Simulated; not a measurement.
# C: normal modes and further scans

This session takes C and sets out to compute the harmonic modes and trace the energy along mode 4.

Program: an electronic-structure code. Level of theory: DFT PBE, scalar-relativistic, plane waves, PAW. These are calculated values, not measurements.

## Step 1: Starting point

The structure is cubic, space group Fd-3m (No. 227). Conventional cell: a = 3.567 Å, b = 3.567 Å, c = 3.567 Å, α = 90.00°, β = 90.00°, γ = 90.00°. C (site symmetry -43m) has 4 C at 1.54 Å in its first shell of neighbours.

Structure file:

```cif
data_structure
_symmetry_space_group_name_H-M 'P 1'
_symmetry_Int_Tables_number 1
_cell_length_a 2.5221
_cell_length_b 2.5221
_cell_length_c 4.3684
_cell_angle_alpha 73.221
_cell_angle_beta 73.221
_cell_angle_gamma 60.000
_cell_volume 22.69
loop_
_atom_site_label
_atom_site_type_symbol
_atom_site_fract_x
_atom_site_fract_y
_atom_site_fract_z
_atom_site_occupancy
C1 C 0.75000 0.75000 0.75000 1
C2 C 0.25000 0.25000 0.25000 1
C3 C 0.37500 0.37500 0.87500 1
C4 C 0.87500 0.87500 0.37500 1
```

No relaxation comes first: the listed cell is the starting point.

## Step 2: The reference: the undisturbed cell on the scan's mesh

File input.yaml:

```yaml
crystal:
  lattice:
    - [0.0, -1.7834, -1.7834]
    - [-1.7834, 0.0, -1.7834]
    - [1.7834, 1.7834, -3.5668]
  atoms:
    - { symbol: C, position: [0.75, 0.75, 0.75] }
    - { symbol: C, position: [0.25, 0.25, 0.25] }
    - { symbol: C, position: [0.375, 0.375, 0.875] }
    - { symbol: C, position: [0.875, 0.875, 0.375] }
basis:
  ecutwfc: 420
kpoints:
  mp_grid: { grid: [12, 12, 10] }
hamiltonian:
  xc: pbe
scf:
  occupations: { method: gaussian, width: 0.05 }
output:
  forces: true
  stress: true
  eigenvalues: true
```

Started as:

```
$ dft run input.yaml --threads 2 --pin off --max-ram 5120MiB --backend cpu --events-out ev --progress --plain --runs-dir out
```

Log, shortened:

```text
Warning: crystal.symmetry: narrowed to the stabiliser of the k-point mesh — unitary ops 24 → 8; excluded 16 operations that carry a point of the 12×12×10 mesh (shift [0, 0, 0]) off the mesh (the run samples exactly the mesh kpoints.mp_grid names, as under crystal.symmetry.detect: false, [...]
Warning: RAYON_NUM_THREADS=2 ignored (pool sized by the plan → 2); use --threads N
[...]
Pseudopotentials: kind: paw
Pseudopotential: C, paw, valence charge 4, recommended cutoff 420 eV (normal), C.paw
Functional definition: PBE
[...]
Crystal: 4 atoms, lattice volume = 22.689 Å³
Basis set: ecut = 420 eV, 457 PW (Γ), exchange–correlation on 36×36×60 points (8 copies of the dense FFT grid, shifted against one another)
Bands: 12, of which v1, the nominal top of the filled ones, is band 8 counted from 1 (7 counted from 0)
Symmetry: 8 space group operations
k-points: 398 of 1440
[...]
SCF iter   1: F=—  HF=-1003.230885 eV  |F-HF|=—  |Δ(HF+E_count)|=         —  Δρ=1.79e-3  dr2=2.01e-4  ethr=1.77e-3  ⟨swp⟩=5.7  Hψ=27896  notcnv=0
[...]
SCF iter   6: F=-1003.231058 eV  HF=-1003.231058 eV  |F-HF|=5.00e-12  |Δ(HF+E_count)|=  2.45e-10  Δρ=3.43e-7  dr2=1.29e-11  ethr=1.09e-11  ⟨swp⟩=1.4  Hψ=14739  notcnv=0
[...]
SCF converged after 6 iterations
Free energy (F): -1003.231058 eV
[...]
E sigma→0 (E₀):  -1003.231058 eV
Fermi energy:    15.401210 eV
[...]
--- Forces (eV/Å), atoms counted from 1 ---
  atom   1  C      0.00000831     0.00000831    -0.00001226
  atom   2  C      0.00000831     0.00000831    -0.00001226
  atom   3  C     -0.00000831    -0.00000831     0.00001226
  atom   4  C     -0.00000831    -0.00000831     0.00001226
[...]
--- Stress (GPa, compression-positive) ---
        1.754828      -0.001075       0.000721
       -0.001075       1.754828       0.000721
        0.000721       0.000721       1.755052
  P = ⅓ Tr σ = 1.7549 GPa (17.549 kbar)
--- Band table (eV; the first three rows and the last of 398) ---
  k-point 0: bands = ["-8.1628", "-2.3865", "-0.0631", "10.5084", "10.5084", "13.3155", "13.3155", "13.3156", "18.9093", "18.9093", "18.9093", "21.7828"]
[...]
```

Wall time 2.2 s (2 threads of Intel Xeon Platinum 8488C (Sapphire Rapids), shared host); peak memory 0.43 GiB.

The cell is repeated 2 times, 4 atoms in all. The reference gives a free energy of -1003.2311 eV, pressure 1.75 GPa, largest force 0.000 eV/Å and gap on the mesh 4.17 eV.

## Step 3: Normal modes

Edit input.yaml of step 2 so:

```diff
@@ -19,4 +19,8 @@
 output:
-  forces: true
-  stress: true
   eigenvalues: true
+phonons:
+  method: fd
+  supercell: [1, 1, 1]
+  amplitude: 0.02
+  eigenvectors: true
+  dielectric: false
```

Started as:

```
$ dft run input.yaml --threads 2 --pin off --max-ram 5120MiB --backend cpu --events-out ev --progress --plain --runs-dir out
```

Log, shortened:

```text
Warning: crystal.symmetry: narrowed to the stabiliser of the k-point mesh — unitary ops 24 → 8; excluded 16 operations that carry a point of the 12×12×10 mesh (shift [0, 0, 0]) off the mesh (the run samples exactly the mesh kpoints.mp_grid names, as under crystal.symmetry.detect: false, [...]
Warning: RAYON_NUM_THREADS=2 ignored (pool sized by the plan → 2); use --threads N
[...]
[... 3 set-up lines as earlier in the session ...]
[...]
Crystal: 4 atoms, lattice volume = 22.689 Å³
Basis set: ecut = 420 eV, 457 PW (Γ), exchange–correlation on 36×36×60 points (8 copies of the dense FFT grid, shifted against one another)
Bands: 12, of which v1, the nominal top of the filled ones, is band 8 counted from 1 (7 counted from 0)
[... 1 set-up line as earlier in the session ...]
k-points: 398 of 1440
[...]
SCF iter   1: F=—  HF=-1003.230885 eV  |F-HF|=—  |Δ(HF+E_count)|=         —  Δρ=1.79e-3  dr2=2.01e-4  ethr=1.77e-3  ⟨swp⟩=5.7  Hψ=27896  notcnv=0
[...]
  atom   1  C      0.00000830     0.00000830    -0.00001225
  atom   2  C      0.00000830     0.00000830    -0.00001225
  atom   3  C     -0.00000830    -0.00000830     0.00001225
  atom   4  C     -0.00000830    -0.00000830     0.00001225
[...]
--- Band table (eV; the first three rows and the last of 398) ---
  k-point 0: bands = ["-8.1628", "-2.3865", "-0.0631", "10.5084", "10.5084", "13.3155", "13.3155", "13.3156", "18.9093", "18.9093", "18.9093", "21.7828"]
[...]
--- Phonons: 4 displaced members + reference (amplitude 0.02 Å, Σ member SCF iterations 28) ---
  symmetry images taken by strict's conditions (phonons.symmetry_images: auto; settled by no image being taken that strict refuses)
  ASR residual: 9.450e-5 → 0.000e0 eV/Å²; symmetrization residual: 3.734e-5 eV/Å²
  largest component of a force at the reference: 1.2e-5 eV/Å
  ASR residual per site (eV/Å²): 9.45e-5 9.45e-5 9.45e-5 9.45e-5
  Γ frequencies (cm⁻¹): 0.00 0.00 0.00 546.42 546.42 1045.13 1198.51 1198.51 1248.46 1294.67 1294.67 1294.79
  density of states and harmonic sums: on the 28×28×15 q-mesh, interpolated from the force constants of a 1×1×1 supercell (no non-analytic term)
  largest difference from the sums on the solved wave vectors: F 9.18e-2 eV, S 3.09e-4 and C_V 2.54e-4 eV/K
[...]
```

Wall time 22 s (2 threads of Intel Xeon Platinum 8488C (Sapphire Rapids), shared host); peak memory 0.63 GiB.

Wavenumbers in cm⁻¹, from the file of eigenvectors (i: imaginary; no LO–TO term): 1: 0, 2: 0, 3: 0, 4: 546, 5: 546, 6: 1045, 7: 1199, 8: 1199, 9: 1248, 10: 1295, 11: 1295, 12: 1295. The cell doubles the primitive one, so its zone centre also holds the primitive cell's point q = (0, 0, 1/2). Three modes near zero are the rigid translations.

## Step 4: The scan: a frozen normal mode

Mode 4 of the phonon run on this cell, counted from the lowest, is frozen in: each atom moves by x times its row below, so x is the largest displacement.

```
atom      ux      uy      uz
  C1  -0.408  -0.408  -0.817
  C2   0.408   0.408   0.817
  C3  -0.408  -0.408  -0.817
  C4   0.408   0.408   0.817
```

## Step 5: x = -0.120 Å

File input.yaml:

```yaml
crystal:
  lattice:
    - [0.0, -1.7834, -1.7834]
    - [-1.7834, 0.0, -1.7834]
    - [1.7834, 1.7834, -3.5668]
  atoms:
    - { symbol: C, position: [0.7225301512, 0.7225301512, 0.749999888] }
    - { symbol: C, position: [0.2774698488, 0.2774698488, 0.250000112] }
    - { symbol: C, position: [0.3475301512, 0.3475301512, 0.874999888] }
    - { symbol: C, position: [0.9024698488, 0.9024698488, 0.375000112] }
basis:
  ecutwfc: 420
kpoints:
  mp_grid: { grid: [12, 12, 10] }
hamiltonian:
  xc: pbe
scf:
  occupations: { method: gaussian, width: 0.05 }
output:
  forces: true
  stress: true
  eigenvalues: true
```

Started as:

```
$ dft run input.yaml --threads 2 --pin off --max-ram 5120MiB --backend cpu --events-out ev --progress --plain --runs-dir out
```

Log, shortened:

```text
Warning: RAYON_NUM_THREADS=2 ignored (pool sized by the plan → 2); use --threads N
[...]
[... 3 set-up lines as earlier in the session ...]
[...]
Crystal: 4 atoms, lattice volume = 22.689 Å³
Basis set: ecut = 420 eV, 457 PW (Γ), exchange–correlation on 36×36×60 points (8 copies of the dense FFT grid, shifted against one another)
Bands: 12, of which v1, the nominal top of the filled ones, is band 8 counted from 1 (7 counted from 0)
Symmetry: 4 space group operations
Space group: C2/m (ITA 12), of the structure as read, at distance tolerance 2.8e-5 Å
k-points: 398 of 1440
[...]
SCF iter   1: F=—  HF=-1002.849280 eV  |F-HF|=—  |Δ(HF+E_count)|=         —  Δρ=3.39e-3  dr2=8.09e-4  ethr=1.77e-3  ⟨swp⟩=5.8  Hψ=28164  notcnv=0
[...]
SCF iter   6: F=-1002.849450 eV  HF=-1002.849450 eV  |F-HF|=6.80e-10  |Δ(HF+E_count)|=   9.90e-9  Δρ=4.16e-6  dr2=1.80e-9  ethr=1.43e-10  ⟨swp⟩=1.7  Hψ=15253  notcnv=0
[...]
SCF converged after 6 iterations
Free energy (F): -1002.849450 eV
[...]
E sigma→0 (E₀):  -1002.849450 eV
Fermi energy:    15.374143 eV
[...]
--- Forces (eV/Å), atoms counted from 1 ---
  atom   1  C     -0.69666896    -0.69666896    -1.30993312
  atom   2  C      0.61145593     0.61145593     1.28769285
  atom   3  C     -0.61145593    -0.61145593    -1.28769285
  atom   4  C      0.69666896     0.69666896     1.30993312
[...]
--- Stress (GPa, compression-positive) ---
        2.870130      -0.572145      -1.285970
       -0.572145       2.870130      -1.285970
       -1.285969      -1.285969      -1.991784
  P = ⅓ Tr σ = 1.2495 GPa (12.495 kbar)
--- Band table (eV; the first three rows and the last of 398) ---
  k-point 0: bands = ["-8.1530", "-2.3961", "0.0305", "10.5852", "10.6594", "12.9906", "13.2135", "13.5304", "18.8374", "19.0137", "19.0232", "21.7071"]
[...]
```

It took 2 s on 2 threads of Intel Xeon Platinum 8488C (Sapphire Rapids), shared host; peak memory 0.43 GiB.

## Step 6: Point x = 0.090 Å

File input.yaml:

```yaml
crystal:
  lattice:
    - [0.0, -1.7834, -1.7834]
    - [-1.7834, 0.0, -1.7834]
    - [1.7834, 1.7834, -3.5668]
  atoms:
    - { symbol: C, position: [0.7706023866, 0.7706023866, 0.750000084] }
    - { symbol: C, position: [0.2293976134, 0.2293976134, 0.249999916] }
    - { symbol: C, position: [0.3956023866, 0.3956023866, 0.875000084] }
    - { symbol: C, position: [0.8543976134, 0.8543976134, 0.374999916] }
basis:
  ecutwfc: 420
kpoints:
  mp_grid: { grid: [12, 12, 10] }
hamiltonian:
  xc: pbe
scf:
  occupations: { method: gaussian, width: 0.05 }
output:
  forces: true
  stress: true
  eigenvalues: true
```

Started as:

```
$ dft run input.yaml --threads 2 --pin off --max-ram 5120MiB --backend cpu --events-out ev --progress --plain --runs-dir out
```

Log, shortened:

```text
[...]
SCF converged after 6 iterations
Free energy (F): -1003.016713 eV
[...]
E sigma→0 (E₀):  -1003.016713 eV
Fermi energy:    15.395215 eV
[...]
--- Forces (eV/Å), atoms counted from 1 ---
  atom   1  C      0.46129778     0.46129778     0.97007473
  atom   2  C     -0.51570548    -0.51570548    -0.97600850
  atom   3  C      0.51570548     0.51570548     0.97600850
  atom   4  C     -0.46129778    -0.46129778    -0.97007473
[...]
--- Stress (GPa, compression-positive) ---
        2.353852      -0.369454      -0.680305
       -0.369454       2.353852      -0.680305
       -0.680304      -0.680304      -0.401926
  P = ⅓ Tr σ = 1.4353 GPa (14.353 kbar)
--- Band table (eV; the first three rows and the last of 398) ---
  k-point 0: bands = ["-8.1573", "-2.3921", "-0.0099", "10.5517", "10.5941", "13.1266", "13.2575", "13.4370", "18.8687", "18.9686", "18.9736", "21.7399"]
[...]
```

It took 2 s on 2 threads of Intel Xeon Platinum 8488C (Sapphire Rapids), shared host; peak memory 0.42 GiB.

## Step 7: At x = -0.060 Å

File input.yaml:

```yaml
crystal:
  lattice:
    - [0.0, -1.7834, -1.7834]
    - [-1.7834, 0.0, -1.7834]
    - [1.7834, 1.7834, -3.5668]
  atoms:
    - { symbol: C, position: [0.7362650756, 0.7362650756, 0.749999944] }
    - { symbol: C, position: [0.2637349244, 0.2637349244, 0.250000056] }
    - { symbol: C, position: [0.3612650756, 0.3612650756, 0.874999944] }
    - { symbol: C, position: [0.8887349244, 0.8887349244, 0.375000056] }
basis:
  ecutwfc: 420
kpoints:
  mp_grid: { grid: [12, 12, 10] }
hamiltonian:
  xc: pbe
scf:
  occupations: { method: gaussian, width: 0.05 }
output:
  forces: true
  stress: true
  eigenvalues: true
```

Started as:

```
$ dft run input.yaml --threads 2 --pin off --max-ram 5120MiB --backend cpu --events-out ev --progress --plain --runs-dir out
```

Log, shortened:

```text
[...]
SCF converged after 6 iterations
Free energy (F): -1003.135916 eV
[...]
E sigma→0 (E₀):  -1003.135916 eV
Fermi energy:    15.398878 eV
[...]
--- Forces (eV/Å), atoms counted from 1 ---
  atom   1  C     -0.33758057    -0.33758057    -0.64793309
  atom   2  C      0.31128190     0.31128190     0.64746806
  atom   3  C     -0.31128190    -0.31128190    -0.64746806
  atom   4  C      0.33758057     0.33758057     0.64793309
[...]
--- Stress (GPa, compression-positive) ---
        2.011341      -0.180603      -0.287411
       -0.180603       2.011341      -0.287411
       -0.287411      -0.287411       0.780413
  P = ⅓ Tr σ = 1.6010 GPa (16.010 kbar)
--- Band table (eV; the first three rows and the last of 398) ---
  k-point 0: bands = ["-8.1604", "-2.3890", "-0.0393", "10.5277", "10.5467", "13.2294", "13.2895", "13.3697", "18.8912", "18.9358", "18.9379", "21.7636"]
[...]
```

Run time: 3 s. Hardware: 2 threads of Intel Xeon Platinum 8488C (Sapphire Rapids), shared host; peak memory 0.42 GiB.

## Step 8: Point x = 0.030 Å

File input.yaml:

```yaml
crystal:
  lattice:
    - [0.0, -1.7834, -1.7834]
    - [-1.7834, 0.0, -1.7834]
    - [1.7834, 1.7834, -3.5668]
  atoms:
    - { symbol: C, position: [0.7568674622, 0.7568674622, 0.750000028] }
    - { symbol: C, position: [0.2431325378, 0.2431325378, 0.249999972] }
    - { symbol: C, position: [0.3818674622, 0.3818674622, 0.875000028] }
    - { symbol: C, position: [0.8681325378, 0.8681325378, 0.374999972] }
basis:
  ecutwfc: 420
kpoints:
  mp_grid: { grid: [12, 12, 10] }
hamiltonian:
  xc: pbe
scf:
  occupations: { method: gaussian, width: 0.05 }
output:
  forces: true
  stress: true
  eigenvalues: true
```

Started as:

```
$ dft run input.yaml --threads 2 --pin off --max-ram 5120MiB --backend cpu --events-out ev --progress --plain --runs-dir out
```

Log, shortened:

```text
Warning: RAYON_NUM_THREADS=2 ignored (pool sized by the plan → 2); use --threads N
[...]
[... 3 set-up lines as earlier in the session ...]
[...]
Crystal: 4 atoms, lattice volume = 22.689 Å³
Basis set: ecut = 420 eV, 457 PW (Γ), exchange–correlation on 36×36×60 points (8 copies of the dense FFT grid, shifted against one another)
Bands: 12, of which v1, the nominal top of the filled ones, is band 8 counted from 1 (7 counted from 0)
[... 2 set-up lines as earlier in the session ...]
k-points: 398 of 1440
[...]
SCF iter   1: F=—  HF=-1003.207109 eV  |F-HF|=—  |Δ(HF+E_count)|=         —  Δρ=1.91e-3  dr2=2.22e-4  ethr=1.77e-3  ⟨swp⟩=5.7  Hψ=27958  notcnv=0
[...]
SCF iter   6: F=-1003.207293 eV  HF=-1003.207293 eV  |F-HF|=2.49e-9  |Δ(HF+E_count)|=   3.16e-8  Δρ=3.46e-6  dr2=3.54e-9  ethr=6.25e-10  ⟨swp⟩=4.0  Hψ=14229  notcnv=0
[...]
SCF converged after 6 iterations
Free energy (F): -1003.207293 eV
[...]
E sigma→0 (E₀):  -1003.207293 eV
Fermi energy:    15.400459 eV
[...]
--- Forces (eV/Å), atoms counted from 1 ---
  atom   1  C      0.15831306     0.15831306     0.32358251
  atom   2  C     -0.16520089    -0.16520089    -0.32337526
  atom   3  C      0.16520089     0.16520089     0.32337526
  atom   4  C     -0.15831306    -0.15831306    -0.32358251
[...]
--- Stress (GPa, compression-positive) ---
        1.817367      -0.048424      -0.069017
       -0.048424       1.817367      -0.069017
       -0.069017      -0.069017       1.508879
  P = ⅓ Tr σ = 1.7145 GPa (17.145 kbar)
--- Band table (eV; the first three rows and the last of 398) ---
  k-point 0: bands = ["-8.1622", "-2.3871", "-0.0571", "10.5132", "10.5180", "13.2937", "13.3090", "13.3291", "18.9048", "18.9160", "18.9165", "21.7780"]
[...]
```

Run time: 1.9 s. Hardware: 2 threads of Intel Xeon Platinum 8488C (Sapphire Rapids), shared host; peak memory 0.43 GiB.

## Step 9: At x = 0.105 Å

File input.yaml:

```yaml
crystal:
  lattice:
    - [0.0, -1.7834, -1.7834]
    - [-1.7834, 0.0, -1.7834]
    - [1.7834, 1.7834, -3.5668]
  atoms:
    - { symbol: C, position: [0.7740361177, 0.7740361177, 0.750000098] }
    - { symbol: C, position: [0.2259638823, 0.2259638823, 0.249999902] }
    - { symbol: C, position: [0.3990361177, 0.3990361177, 0.875000098] }
    - { symbol: C, position: [0.8509638823, 0.8509638823, 0.374999902] }
basis:
  ecutwfc: 420
kpoints:
  mp_grid: { grid: [12, 12, 10] }
hamiltonian:
  xc: pbe
scf:
  occupations: { method: gaussian, width: 0.05 }
output:
  forces: true
  stress: true
  eigenvalues: true
```

Started as:

```
$ dft run input.yaml --threads 2 --pin off --max-ram 5120MiB --backend cpu --events-out ev --progress --plain --runs-dir out
```

Log, shortened:

```text
Warning: RAYON_NUM_THREADS=2 ignored (pool sized by the plan → 2); use --threads N
[...]
[... 3 set-up lines as earlier in the session ...]
[...]
Crystal: 4 atoms, lattice volume = 22.689 Å³
Basis set: ecut = 420 eV, 457 PW (Γ), exchange–correlation on 36×36×60 points (8 copies of the dense FFT grid, shifted against one another)
Bands: 12, of which v1, the nominal top of the filled ones, is band 8 counted from 1 (7 counted from 0)
[... 2 set-up lines as earlier in the session ...]
k-points: 398 of 1440
[...]
SCF iter   1: F=—  HF=-1002.938907 eV  |F-HF|=—  |Δ(HF+E_count)|=         —  Δρ=3.07e-3  dr2=6.19e-4  ethr=1.77e-3  ⟨swp⟩=5.8  Hψ=28078  notcnv=0
[...]
SCF iter   6: F=-1002.939100 eV  HF=-1002.939100 eV  |F-HF|=3.66e-10  |Δ(HF+E_count)|=   6.69e-9  Δρ=4.04e-6  dr2=1.75e-9  ethr=1.42e-10  ⟨swp⟩=1.6  Hψ=15017  notcnv=0
[...]
SCF converged after 6 iterations
Free energy (F): -1002.939100 eV
[...]
E sigma→0 (E₀):  -1002.939100 eV
Fermi energy:    15.389587 eV
[...]
--- Forces (eV/Å), atoms counted from 1 ---
  atom   1  C      0.53615558     0.53615558     1.12981660
  atom   2  C     -0.60607720    -0.60607720    -1.14210513
  atom   3  C      0.60607720     0.60607720     1.14210513
  atom   4  C     -0.53615558    -0.53615558    -1.12981660
[...]
--- Stress (GPa, compression-positive) ---
        2.588448      -0.472174      -0.953828
       -0.472174       2.588448      -0.953828
       -0.953826      -0.953826      -1.149503
  P = ⅓ Tr σ = 1.3425 GPa (13.425 kbar)
--- Band table (eV; the first three rows and the last of 398) ---
  k-point 0: bands = ["-8.1553", "-2.3939", "0.0089", "10.5673", "10.6246", "13.0623", "13.2369", "13.4805", "18.8542", "18.9896", "18.9967", "21.7247"]
[...]
```

Run time: 2 s. Hardware: 2 threads of Intel Xeon Platinum 8488C (Sapphire Rapids), shared host; peak memory 0.43 GiB.

## Step 10: Point x = 0.075 Å

File input.yaml:

```yaml
crystal:
  lattice:
    - [0.0, -1.7834, -1.7834]
    - [-1.7834, 0.0, -1.7834]
    - [1.7834, 1.7834, -3.5668]
  atoms:
    - { symbol: C, position: [0.7671686555, 0.7671686555, 0.75000007] }
    - { symbol: C, position: [0.2328313445, 0.2328313445, 0.24999993] }
    - { symbol: C, position: [0.3921686555, 0.3921686555, 0.87500007] }
    - { symbol: C, position: [0.8578313445, 0.8578313445, 0.37499993] }
basis:
  ecutwfc: 420
kpoints:
  mp_grid: { grid: [12, 12, 10] }
hamiltonian:
  xc: pbe
scf:
  occupations: { method: gaussian, width: 0.05 }
output:
  forces: true
  stress: true
  eigenvalues: true
```

Started as:

```
$ dft run input.yaml --threads 2 --pin off --max-ram 5120MiB --backend cpu --events-out ev --progress --plain --runs-dir out
```

Log, shortened:

```text
Warning: RAYON_NUM_THREADS=2 ignored (pool sized by the plan → 2); use --threads N
[...]
[... 3 set-up lines as earlier in the session ...]
[...]
Crystal: 4 atoms, lattice volume = 22.689 Å³
Basis set: ecut = 420 eV, 457 PW (Γ), exchange–correlation on 36×36×60 points (8 copies of the dense FFT grid, shifted against one another)
Bands: 12, of which v1, the nominal top of the filled ones, is band 8 counted from 1 (7 counted from 0)
[... 2 set-up lines as earlier in the session ...]
k-points: 398 of 1440
[...]
SCF iter   1: F=—  HF=-1003.082115 eV  |F-HF|=—  |Δ(HF+E_count)|=         —  Δρ=2.50e-3  dr2=3.71e-4  ethr=1.77e-3  ⟨swp⟩=5.8  Hψ=28068  notcnv=0
[...]
SCF iter   6: F=-1003.082309 eV  HF=-1003.082309 eV  |F-HF|=7.75e-11  |Δ(HF+E_count)|=  2.77e-10  Δρ=3.82e-6  dr2=1.62e-9  ethr=1.79e-10  ⟨swp⟩=1.6  Hψ=14801  notcnv=0
[...]
SCF converged after 6 iterations
Free energy (F): -1003.082309 eV
[...]
E sigma→0 (E₀):  -1003.082309 eV
Fermi energy:    15.397386 eV
[...]
--- Forces (eV/Å), atoms counted from 1 ---
  atom   1  C      0.38647306     0.38647306     0.80911558
  atom   2  C     -0.42606840    -0.42606840    -0.81138129
  atom   3  C      0.42606840     0.42606840     0.81138129
  atom   4  C     -0.38647306    -0.38647306    -0.80911558
[...]
--- Stress (GPa, compression-positive) ---
        2.162619      -0.270334      -0.459874
       -0.270334       2.162619      -0.459874
       -0.459873      -0.459873       0.243502
  P = ⅓ Tr σ = 1.5229 GPa (15.229 kbar)
--- Band table (eV; the first three rows and the last of 398) ---
  k-point 0: bands = ["-8.1590", "-2.3904", "-0.0260", "10.5385", "10.5681", "13.1825", "13.2750", "13.4001", "18.8811", "18.9506", "18.9540", "21.7529"]
[...]
```

Run time: 2 s. Hardware: 2 threads of Intel Xeon Platinum 8488C (Sapphire Rapids), shared host; peak memory 0.43 GiB.

(Continued in part 2 of 2.)
